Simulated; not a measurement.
# BaSrZr2O6: a trial structure relaxed, part 3 of 3

Aim: relax BaSrZr2O6 from this start, structure listed in a database for this formula (P4/mmm, No. 123), and see where it ends.

DFT r2SCAN, scalar-relativistic, plane waves, PAW.

### 4 Full relaxation

input.yaml

```yaml
crystal:
  lattice:
    - [4.1762046597, 0.0, 0.0]
    - [0.0, 4.1762046597, 0.0]
    - [0.0, 0.0, 8.3516527007]
  atoms:
    - { symbol: Ba, position: [0.5, 0.5, 0.0] }
    - { symbol: Sr, position: [0.5, 0.5, 0.5] }
    - { symbol: Zr, position: [0.0, 0.0, 0.7467431276] }
    - { symbol: Zr, position: [0.0, 0.0, 0.2532568724] }
    - { symbol: O, position: [0.5, 0.0, 0.7435085431] }
    - { symbol: O, position: [0.5, 0.0, 0.2564914569] }
    - { symbol: O, position: [0.0, 0.0, 0.5] }
    - { symbol: O, position: [0.0, 0.0, 0.0] }
    - { symbol: O, position: [0.0, 0.5, 0.7435085431] }
    - { symbol: O, position: [0.0, 0.5, 0.2564914569] }
basis:
  ecutwfc: 500
kpoints:
  mp_grid: { grid: [6, 6, 4] }
hamiltonian:
  xc: r2scan
scf:
  occupations: { method: gaussian, width: 0.02 }
output:
  forces: true
  stress: true
  eigenvalues: true
relax:
  adjacent_minimum: "off"
  f_tol: 0.01
  max_steps: 80
  cell: { stress_tol: 0.05 }
```

Started as:

```sh
$ dft run input.yaml --threads 1 --pin off --max-ram 2560MiB --backend cpu --events-out ev --progress --plain --runs-dir out
```

The program printed:

```text
Warning: RAYON_NUM_THREADS=1 ignored (pool sized by the plan → 1); use --threads N
Engine: dft, aarch64-unknown-linux-gnu
Pseudopotentials: kind: paw
Pseudopotential: Ba, paw, valence charge 10, recommended cutoff 500 eV (meta_gga), Ba.paw
Pseudopotential: Sr, paw, valence charge 10, recommended cutoff 500 eV (meta_gga), Sr.paw
Pseudopotential: Zr, paw, valence charge 12, recommended cutoff 500 eV (meta_gga), Zr.paw
Pseudopotential: O, paw, valence charge 6, recommended cutoff 500 eV (meta_gga), O.paw
Functional definition: r2SCAN
  parameter k0 = 0.174
  parameter k1 = 0.065
  parameter a1 = 4.9479
  exchange = r2scan_x(k0 = k0, k1 = k1, a1 = a1)
  correlation = r2scan_c
Crystal: 10 atoms, lattice volume = 145.659 Å³
Basis set: ecut = 500 eV, 3679 PW (Γ), exchange–correlation on 128×128×256 points (64 copies of the dense FFT grid, shifted against one another)
Bands: 50, of which v1, the nominal top of the filled ones, is band 40 counted from 1 (39 counted from 0)
Symmetry: 16 space group operations
Space group: P4/mmm (ITA 123), of the structure as read, at distance tolerance 5.3e-5 Å
k-points: 30 of 144
Non-local potential: Ba, projectors of the file, l = 0: 3, l = 1: 2, l = 2: 2, l = 3: 2
Non-local potential: Sr, projectors of the file, l = 0: 3, l = 1: 2, l = 2: 2
Non-local potential: Zr, projectors of the file, l = 0: 3, l = 1: 2, l = 2: 2, l = 3: 2
Non-local potential: O, projectors of the file, l = 0: 2, l = 1: 2, l = 2: 1
PAW form: soft (Blöchl's): semilocal exchange-correlation on the pseudo side does not see the compensation charge
PAW frozen core: Ba, regenerated for the run's functional (the file was generated under x = pbe(κ = 0.804, μ = 0.2195149727645171), c = pbe(β = 0.06672455060314922))
PAW frozen core: Sr, regenerated for the run's functional (the file was generated under x = pbe(κ = 0.804, μ = 0.2195149727645171), c = pbe(β = 0.06672455060314922))
PAW frozen core: Zr, regenerated for the run's functional (the file was generated under x = pbe(κ = 0.804, μ = 0.2195149727645171), c = pbe(β = 0.06672455060314922))
PAW frozen core: O, regenerated for the run's functional (the file was generated under x = pbe(κ = 0.804, μ = 0.2195149727645171), c = pbe(β = 0.06672455060314922))
PAW one-centre angular grid: Ba, 302 points (default); XC on 160 Gauss nodes
PAW one-centre angular grid: Sr, 302 points (default); XC on 160 Gauss nodes
PAW one-centre angular grid: Zr, 590 points (default); XC on 160 Gauss nodes
PAW one-centre angular grid: O, 302 points (default); XC on 160 Gauss nodes
Initial density: superposition of atomic densities (neutral atoms: chi_scale 0, normalization atom), corrected by the library's trained network
Initial wavefunctions: pseudopotential atomic-orbital guess
Functional: x = r2scan, c = r2scan; τ floored in thin density (d = 2e-4 eV/Å³)
SCF iter   1: F=—  HF=-21341.023792 eV  |F-HF|=—  |Δ(HF+E_count)|=         —  Δρ=1.12e-2  dr2=2.39e-1  dr2_τ=4.63e-1  ethr=1.77e-3  ⟨swp⟩=11.0  Hψ=7221  notcnv=0  defer=4
preconditioner: auto → Resta (q_TF=auto, 2.469 Å⁻¹)  ε∞=3.4  [insulator: Δε(μ)=4.086 eV  Ē_g=17.241 eV  σ=0.020 eV  W_gap=1.00  n_scr=38 (ndim 8)  ℏωp=26.5 eV  f_vac=0.001  D(μ)=0.00/eV (n_scr^D=0)  ε∞_Penn≈3.4]
SCF iter   2: F=—  HF=-21341.243828 eV  |F-HF|=—  |Δ(HF+E_count)|=   2.20e-1  Δρ=5.59e-3  dr2=1.84e-2  dr2_τ=9.77e-3  ethr=2.98e-4  ⟨swp⟩=3.0  Hψ=2957  notcnv=0  defer=120
SCF iter   3: F=—  HF=-21341.241976 eV  |F-HF|=—  |Δ(HF+E_count)|=   1.85e-3  Δρ=2.34e-3  dr2=4.88e-3  dr2_τ=5.26e-4  ethr=2.30e-5  ⟨swp⟩=2.2  Hψ=2758  notcnv=0  defer=120
SCF iter   4: F=—  HF=-21341.241263 eV  |F-HF|=—  |Δ(HF+E_count)|=   7.13e-4  Δρ=3.92e-4  dr2=1.26e-4  dr2_τ=2.17e-5  ethr=6.10e-6  ⟨swp⟩=2.2  Hψ=2316  notcnv=0  defer=120
SCF iter   5: F=—  HF=-21341.241295 eV  |F-HF|=—  |Δ(HF+E_count)|=   3.17e-5  Δρ=1.02e-4  dr2=1.47e-5  dr2_τ=1.45e-6  ethr=1.57e-7  ⟨swp⟩=2.0  Hψ=2326  notcnv=0  defer=120
SCF iter   6: F=—  HF=-21341.241554 eV  |F-HF|=—  |Δ(HF+E_count)|=   2.59e-4  Δρ=5.35e-5  dr2=3.38e-6  dr2_τ=4.87e-7  ethr=1.83e-8  ⟨swp⟩=2.0  Hψ=2293  notcnv=0  defer=120
SCF iter   7: F=—  HF=-21341.241553 eV  |F-HF|=—  |Δ(HF+E_count)|=   4.10e-7  Δρ=1.06e-5  dr2=1.58e-7  dr2_τ=2.30e-8  ethr=4.23e-9  ⟨swp⟩=2.0  Hψ=2252  notcnv=0  defer=120
SCF iter   8: F=-21341.241553 eV  HF=-21341.241553 eV  |F-HF|=1.57e-9  |Δ(HF+E_count)|=   1.04e-8  Δρ=2.24e-6  dr2=7.22e-9  dr2_τ=8.91e-10  ethr=1.25e-10  ⟨swp⟩=13.7  Hψ=8132  notcnv=0
SCF 1 converged in 8 iterations: F = -21341.241553 eV  dr2 = 7.22e-9
relax step   1: F+E_penalty+E_count = -21341.24155316 eV  Δ(F+E_penalty+E_count) = +0.000e0 eV  max|allowed force component| = 1.031e-2 eV/Å  Δτ_max = 0.0000 Å  P = -0.021 GPa  Ω = 145.659 Å³  (8 SCF iters, dr2 threshold 1.00e-7 eV, accepted)
Crystal: 10 atoms, lattice volume = 145.633 Å³
Initial density: handed on by an earlier stage of this run
Initial wavefunctions: those handed on with the density
iter 1 solved again at ethr=8.35e-9 eV; its pass at ethr=3.10e-3 eV (dr2=6.68e-6 eV) is discarded
SCF iter   1: F=—  HF=-21341.241564 eV  |F-HF|=—  |Δ(HF+E_count)|=         —  Δρ=1.07e-4  dr2=6.82e-6  dr2_τ=3.79e-4  ethr=8.35e-9  ⟨swp⟩=2.8  Hψ=6061  notcnv=0
preconditioner: auto → Resta (q_TF=auto, 2.469 Å⁻¹)  ε∞=3.4  [insulator: Δε(μ)=3.810 eV  Ē_g=17.117 eV  σ=0.020 eV  W_gap=1.00  n_scr=38 (ndim 8)  ℏωp=26.5 eV  f_vac=0.001  D(μ)=0.00/eV (n_scr^D=0)  ε∞_Penn≈3.4]
SCF iter   2: F=—  HF=-21341.241579 eV  |F-HF|=—  |Δ(HF+E_count)|=   1.43e-5  Δρ=4.85e-5  dr2=1.82e-6  dr2_τ=2.46e-7  ethr=8.35e-9  ⟨swp⟩=2.0  Hψ=2710  notcnv=0
SCF iter   3: F=—  HF=-21341.241579 eV  |F-HF|=—  |Δ(HF+E_count)|=   2.71e-7  Δρ=2.10e-5  dr2=3.93e-7  dr2_τ=7.75e-8  ethr=2.27e-9  ⟨swp⟩=2.0  Hψ=2010  notcnv=0
SCF iter   4: F=—  HF=-21341.241579 eV  |F-HF|=—  |Δ(HF+E_count)|=   1.04e-7  Δρ=5.99e-6  dr2=3.41e-8  dr2_τ=9.23e-9  ethr=4.91e-10  ⟨swp⟩=2.0  Hψ=2360  notcnv=0
SCF iter   5: F=-21341.241579 eV  HF=-21341.241579 eV  |F-HF|=3.92e-9  |Δ(HF+E_count)|=   1.56e-8  Δρ=2.68e-6  dr2=5.48e-9  dr2_τ=6.98e-10  ethr=8.30e-12  ⟨swp⟩=7.2  Hψ=6501  notcnv=0
SCF 2 converged in 5 iterations: F = -21341.241579 eV  dr2 = 5.48e-9
relax step   2: F+E_penalty+E_count = -21341.24157896 eV  Δ(F+E_penalty+E_count) = -2.580e-5 eV  max|allowed force component| = 9.958e-3 eV/Å  Δτ_max = 0.0014 Å  P = +0.006 GPa  Ω = 145.633 Å³  energy of the carried Pulay correction = +1.172e-5 eV  (5 SCF iters, dr2 threshold 6.64e-9 eV, accepted)
Initial wavefunctions: pseudopotential atomic-orbital guess (no wavefunctions were taken with the density)
iter 1 solved again at ethr=5.55e-7 eV; its pass at ethr=3.10e-3 eV (dr2=4.44e-4 eV) is discarded
SCF iter   1: F=—  HF=-21341.241323 eV  |F-HF|=—  |Δ(HF+E_count)|=         —  Δρ=2.77e-6  dr2=6.18e-9  dr2_τ=1.30e-9  ethr=5.55e-7  ⟨swp⟩=3.9  Hψ=11895  notcnv=0
eigensolver tolerance schedule: the retry pair's looser diagonalisation over-reported the residual by 71809.32 of it (diagonalisation noise at an unbounded share of the residual, at the tolerance the schedule requests for it); recorded, not acted on — ethr = c·dr2/N_el stays at c = 1.0e-1
SCF iter   2: F=—  HF=-21341.241579 eV  |F-HF|=—  |Δ(HF+E_count)|=   2.55e-4  Δρ=1.65e-6  dr2=2.01e-9  dr2_τ=1.05e-9  ethr=7.72e-12  ⟨swp⟩=4.6  Hψ=5124  notcnv=0
SCF iter   3: F=—  HF=-21341.241579 eV  |F-HF|=—  |Δ(HF+E_count)|=   1.53e-9  Δρ=7.23e-7  dr2=4.57e-10  dr2_τ=1.19e-10  ethr=2.52e-12  ⟨swp⟩=2.0  Hψ=2336  notcnv=0
SCF iter   4: F=—  HF=-21341.241579 eV  |F-HF|=—  |Δ(HF+E_count)|=  2.98e-10  Δρ=2.89e-7  dr2=1.24e-10  dr2_τ=5.83e-11  ethr=1.00e-12  ⟨swp⟩=2.0  Hψ=2321  notcnv=0
SCF iter   5: F=-21341.241579 eV  HF=-21341.241579 eV  |F-HF|=1.46e-11  |Δ(HF+E_count)|=  7.28e-12  Δρ=1.13e-7  dr2=1.49e-11  dr2_τ=6.22e-12  ethr=1.00e-12  ⟨swp⟩=7.9  Hψ=6377  notcnv=0
SCF 3 converged in 5 iterations: F = -21341.241579 eV  dr2 = 1.49e-11
relax step   3: F+E_penalty+E_count = -21341.24157897 eV  Δ(F+E_penalty+E_count) = -1.444e-9 eV  max|allowed force component| = 9.983e-3 eV/Å  Δτ_max = 0.0000 Å  P = +0.006 GPa  Ω = 145.633 Å³  stress off target by 8.05e-3 GPa  SCF on the basis re-selected at this cell (its energy is not comparable with the rows above)  (5 SCF iters)
basis re-selected at this cell: Δ(F+E_penalty+E_count) = -1.444e-9 eV, ΔP = -0.000 GPa vs the last step (what re-selecting the basis moved, of the pressure what is left beyond the Pulay correction that the steps carried, after the strain that the cell walked since its last selection, with what the two solves' SCF thresholds leave and, on support functions, any second-order correction that the steps lacked; it is no measure of the basis error at this ecutwfc). This SCF's stress stands 8.05e-3 GPa from its target on what of the cell is left free (relax.cell.stress_tol is 5.00e-2 GPa) and its largest allowed force component is 9.98e-3 eV/Å (relax.f_tol is 1.00e-2 eV/Å): within both
SCF converged after 5 iterations
Free energy (F): -21341.241579 eV
Harris-Foulkes:  -21341.241579 eV  (|F-HF|=1.46e-11)
Internal energy: -21341.241579 eV  (E = F + TS)
E sigma→0 (E₀):  -21341.241579 eV
Fermi energy:    10.978394 eV
--- Per-component energies (eV) ---
  E_band       = -328.530444
  E_kinetic    = 2147.305972
  E_local      = -4254.030547  (includes V_loc(G=0)·N_el)
  E_nonlocal   = 689.555129
  E_hartree    = 1427.908879
  E_xc         = -1082.152929
  E_vxc        = -1395.154451  (∫ρ·V_xc dr)
  E_paw        = -14865.405517  (= ΣΔE_a)
  E_vpaw       = -455.117311  (= ΣTr[D̂ρ^β])
  E_aug_tail   = 0.006230  (compensation charges beyond the density's cutoff)
  E_vtau       = 83.086680  (kinetic-family band-sum trace: ∫τ·v_τ [+ j·A + Jᵃ·Aᵃ] dr)
  E_ewald      = -5403.832045
  E_core_change = -0.596749  (= ΣΔE_core)
  E_smearing   = -0.000000  (= −TS)
  E_closure    = 0.000000  (closes the sum)
  Σ components = -21341.241579   (vs F -21341.241579, Δ=0.00e0)
--- Forces (eV/Å), atoms counted from 1 ---
  atom   1  Ba     0.00000000    -0.00000000     0.00000000
  atom   2  Sr     0.00000000     0.00000000     0.00000000
  atom   3  Zr    -0.00000000     0.00000000    -0.00998333
  atom   4  Zr    -0.00000000     0.00000000     0.00998333
  atom   5  O     -0.00000000     0.00000000     0.00308807
  atom   6  O     -0.00000000     0.00000000    -0.00308807
  atom   7  O     -0.00000000    -0.00000000     0.00000000
  atom   8  O     -0.00000000     0.00000000     0.00000000
  atom   9  O      0.00000000     0.00000000     0.00308807
  atom  10  O     -0.00000000     0.00000000    -0.00308807
  max |Σ_I F_I| component: 2.17e-18 eV/Å
--- Stress (GPa, compression-positive) ---
        0.008051       0.000000       0.000000
        0.000000       0.008051       0.000000
        0.000000       0.000000       0.002045
  P = ⅓ Tr σ = 0.0060 GPa (0.060 kbar)
--- Band table (eV; the first three rows and the last of 30) ---
  k-point 0: bands = ["-39.3620", "-39.3582", "-25.2761", "-17.2144", "-16.8331", "-16.8204", "-16.8172", "-16.8172", "-16.8095", "-16.8095", "-8.5661", "-8.3611", "-8.0557", "-8.0551", "-8.0348", "-7.0096", "-6.6078", "-6.6078", "-6.4137", "-1.6489", "-1.6489", "-1.6176", "5.2959", "7.0786", "7.0786", "7.1299", "7.1976", "7.1976", "7.4343", "7.4376", "7.5418", "7.5418", "8.0462", "8.0462", "8.0476", "8.6026", "8.6026", "8.7905", "8.7924", "8.7924", "12.8835", "12.8835", "12.8873", "13.2756", "14.3740", "14.4444", "15.0528", "15.3764", "15.3764", "16.2257"]
  k-point 1: bands = ["-39.3615", "-39.3587", "-25.2761", "-17.1756", "-16.9157", "-16.8161", "-16.8161", "-16.8106", "-16.8106", "-16.7813", "-8.5315", "-8.3573", "-8.0528", "-8.0377", "-7.9453", "-7.1864", "-6.6078", "-6.6078", "-6.4068", "-1.6490", "-1.6490", "-1.6190", "5.6582", "7.0872", "7.0872", "7.2192", "7.2546", "7.2993", "7.2993", "7.5167", "7.5308", "7.5308", "7.9116", "7.9116", "7.9467", "8.3456", "8.6197", "8.6197", "8.7464", "8.7464", "12.9367", "13.2100", "13.2294", "13.2294", "14.5796", "14.6695", "14.9533", "14.9533", "15.3418", "15.9820"]
  k-point 2: bands = ["-39.3605", "-39.3597", "-25.2761", "-17.1103", "-16.9980", "-16.8139", "-16.8139", "-16.8127", "-16.8127", "-16.7691", "-8.4729", "-8.3977", "-8.0476", "-8.0429", "-7.5946", "-7.5833", "-6.6078", "-6.6078", "-6.4000", "-1.6490", "-1.6490", "-1.6205", "6.4505", "6.5822", "7.1032", "7.1032", "7.4280", "7.4280", "7.6017", "7.6291", "7.6291", "7.6323", "7.6323", "7.6850", "7.7054", "7.7364", "8.6636", "8.6636", "8.6778", "8.6778", "13.0567", "13.0742", "14.0434", "14.0434", "14.0748", "14.0748", "14.8899", "15.1090", "15.4139", "15.6374"]
  k-point 29: bands = ["-39.3530", "-39.3522", "-25.2608", "-17.1066", "-17.1066", "-17.1050", "-17.1050", "-16.9845", "-16.9387", "-16.8398", "-7.6351", "-7.5910", "-7.3236", "-7.3236", "-7.0600", "-7.0600", "-6.6660", "-6.3945", "-6.3945", "-2.0068", "-2.0068", "-1.8421", "5.1871", "5.1899", "5.3899", "5.3916", "5.5112", "5.7525", "5.9957", "5.9957", "6.6576", "6.6576", "6.6798", "6.7243", "8.5425", "8.5425", "8.5748", "8.5748", "9.0322", "9.0515", "15.5386", "15.5386", "15.8133", "15.8133", "15.9391", "16.2217", "16.4540", "16.5105", "17.2474", "17.2474"]
--- Relaxed structure (2 steps of the walk, 2 accepted, 1 SCFs on fresh bases) ---
  F+E_penalty+E_count = -21341.24157897 eV   max|allowed force component| = 9.983e-3 eV/Å   (the final SCF, on the basis selected at the relaxed cell)
  cell:  # Å, volume = 145.6327 Å³
    - [4.175967603049926, 0.0, 0.0]
    - [0.0, 4.175967603049926, 0.0]
    - [0.0, 0.0, 8.35111900562102]
  atoms:
    - { symbol: Ba, position: [0.5, 0.5, 0.0] }
    - { symbol: Sr, position: [0.5, 0.5, 0.5] }
    - { symbol: Zr, position: [-4.2713727480514875e-38, 1.1258972647252685e-39, 0.7466788172597865] }
    - { symbol: Zr, position: [-4.2713727480514875e-38, 1.1258972647252685e-39, 0.2533211827402135] }
    - { symbol: O, position: [0.5, 1.1258972647252685e-39, 0.7433362948803133] }
    - { symbol: O, position: [0.5, 1.1258972647252685e-39, 0.2566637051196868] }
    - { symbol: O, position: [2.3221631084958664e-39, 1.1258972647252685e-39, 0.5] }
    - { symbol: O, position: [1.6184773180425736e-39, 1.1258972647252685e-39, 0.0] }
    - { symbol: O, position: [5.861702634475928e-38, 0.5, 0.7433362948803133] }
    - { symbol: O, position: [6.987599899201197e-38, 0.5, 0.2566637051196868] }
```

Run time: 2.6 min. Hardware: 1 thread of Arm Neoverse N1, shared host; peak memory 0.81 GiB.

Step by step:

| step | E - E(step 1) (eV/cell) | largest force component (eV/Å) | pressure (GPa) | volume (Å³) |
| --- | --- | --- | --- | --- |
| 1 | 0.0000 | 0.0103 | -0.02 | 145.66 |
| 2 | 0.0000 | 0.0100 | 0.01 | 145.63 |
| 3 | 0.0000 | 0.0100 | 0.01 | 145.63 |

Step 1 is the start. Step 3 repeats the geometry before it on a plane-wave basis chosen anew for that cell, so its energy need not be comparable with the rows above.

|  | before | after | change |
| --- | --- | --- | --- |
| a (Å) | 4.176 | 4.176 | 0.0 % |
| b (Å) | 4.176 | 4.176 | 0.0 % |
| c (Å) | 8.352 | 8.351 | 0.0 % |
| volume (Å³/atom) | 14.57 | 14.56 | 0.0 % |
| shortest distance (Å) | 2.061 | 2.060 | 0.0 % |
| space group (0.01 Å) | P4/mmm | P4/mmm | same |

Forces and stress were held to the start's 16 operations: a distortion of lower symmetry was not tested.

### 5 Changing settings: ecutrho_ratio 6, mixing.algorithm broyden, mixing.beta 0.1, mixing.ndim 4

input.yaml

```yaml
crystal:
  lattice:
    - [4.175967603, 0.0, 0.0]
    - [0.0, 4.175967603, 0.0]
    - [0.0, 0.0, 8.3511190056]
  atoms:
    - { symbol: Ba, position: [0.5, 0.5, 0.0] }
    - { symbol: Sr, position: [0.5, 0.5, 0.5] }
    - { symbol: Zr, position: [0.0, 0.0, 0.7466788173] }
    - { symbol: Zr, position: [0.0, 0.0, 0.2533211827] }
    - { symbol: O, position: [0.5, 0.0, 0.7433362949] }
    - { symbol: O, position: [0.5, 0.0, 0.2566637051] }
    - { symbol: O, position: [0.0, 0.0, 0.5] }
    - { symbol: O, position: [0.0, 0.0, 0.0] }
    - { symbol: O, position: [0.0, 0.5, 0.7433362949] }
    - { symbol: O, position: [0.0, 0.5, 0.2566637051] }
basis:
  ecutwfc: 500
  ecutrho_ratio: 6
kpoints:
  mp_grid: { grid: [6, 6, 4] }
hamiltonian:
  xc: r2scan
scf:
  occupations: { method: gaussian, width: 0.02 }
  mixing: { algorithm: broyden, beta: 0.1, ndim: 4 }
output:
  forces: true
  eigenvalues: true
  stress: true
```

Started as:

```sh
$ dft run input.yaml --threads 1 --pin off --max-ram 2560MiB --backend cpu --events-out ev --progress --plain --runs-dir out
```

The program printed, shortened:

```text
Warning: RAYON_NUM_THREADS=1 ignored (pool sized by the plan → 1); use --threads N
[...]
Pseudopotentials: kind: paw
Pseudopotential: Ba, paw, valence charge 10, recommended cutoff 500 eV (meta_gga), Ba.paw
Pseudopotential: Sr, paw, valence charge 10, recommended cutoff 500 eV (meta_gga), Sr.paw
Pseudopotential: Zr, paw, valence charge 12, recommended cutoff 500 eV (meta_gga), Zr.paw
[...]
  atom   5  O      0.00000000     0.00000000     0.00308506
  atom   6  O     -0.00000000     0.00000000    -0.00308506
  atom   7  O      0.00000000     0.00000000     0.00000000
  atom   8  O     -0.00000000     0.00000000     0.00000000
[...]
--- Stress (GPa, compression-positive) ---
        0.008147       0.000000       0.000000
        0.000000       0.008147       0.000000
        0.000000       0.000000       0.002159
  P = ⅓ Tr σ = 0.0062 GPa (0.062 kbar)
--- Band table (eV; the first three rows and the last of 30) ---
[...]
```

It took 74 s on 1 thread of Arm Neoverse N1, shared host; peak memory 1.1 GiB.

```
    run     ending  energy change  pressure (GPa)  gap (eV)  force (eV/Å)  cycles     time
 step 4  converged              0             0.0      3.81          0.01       -  2.6 min
variant  converged   0.0 meV/atom             0.0      3.81          0.01      14     74 s
```

Changing the numerical grids and mixing leaves the energy as it was (0.0 meV/atom).

### 6 Results

The summary covers parts 1 to 3. Changes of volume or cell count from the first structure of part 1.

Formation energies count from the elements, computed with the same settings in runs not shown here.

| quantity | value |
| --- | --- |
| cell | a = 4.176 Å, b = 4.176 Å, c = 8.351 Å, α = 90.00°, β = 90.00°, γ = 90.00° |
| space group | P4/mmm (No. 123) |
| volume | 14.56 Å³/atom |
| gap on the mesh | 3.81 eV |
| formation energy from the elements | -3.572 eV/atom |

The space group stayed P4/mmm, and from the first guess the volume went from 15.10 to 14.56 Å³/atom. With -3.57 eV/atom it lies under the elements, which doesn't yet make it stable against other compounds of them.

The gaps are Kohn-Sham values of a semilocal functional, not quasiparticle or optical gaps. Such gaps usually fall short of the measured ones.
